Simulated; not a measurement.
Runs of the program on NbAu2. The structure is hexagonal, space group P6/mmm (No. 191). Conventional cell: a = 4.610 Å, b = 4.610 Å, c = 2.720 Å, α = 90.00°, β = 90.00°, γ = 120.00°. Au (site symmetry -6m2) is surrounded by 5 Au at 2.66 to 2.72 Å and 6 Nb at 2.99 Å. Around Nb (site symmetry 6/mmm) lie 2 Nb at 2.72 Å and 12 Au at 2.99 Å.

```tsv
task	level	cutoff (eV)	pressure (GPa)	V0 of scaled cells (Å³/atom)	B0 (GPa)
equation of state	LDA	-	-	16.47	222
band structure	LDA	277	-2.8	-	-
equation of state	r2SCAN	-	-	(b)	196
band structure	PBEsol	278	(a)	-	-
band structure	r2SCAN	278	6.5	-	-
```

Alike in all rows: potentials or basis all-electron LAPW, scalar-relativistic; no spin polarisation; cell as given; k mesh 7 × 7 × 10; smearing fermi-dirac 0.05 eV; basis error allowed 0.002 eV/atom.

Estimate the missing entries.

(a) 1.7; (b) 17.21.

Caveats: the cell was scaled at fixed shape and fractional positions, which overstates the stiffness of a crystal with free parameters, most of all of layers and chains (some runs).

Cost: 5 timed runs behind this (inputs of 3 atoms) needed 40 s to 3.9 min of wall time each (median 48 s), on 2 threads of Arm Neoverse V1 or Arm Neoverse V2. The hosts were shared, so the times are rough. The program was a development build.
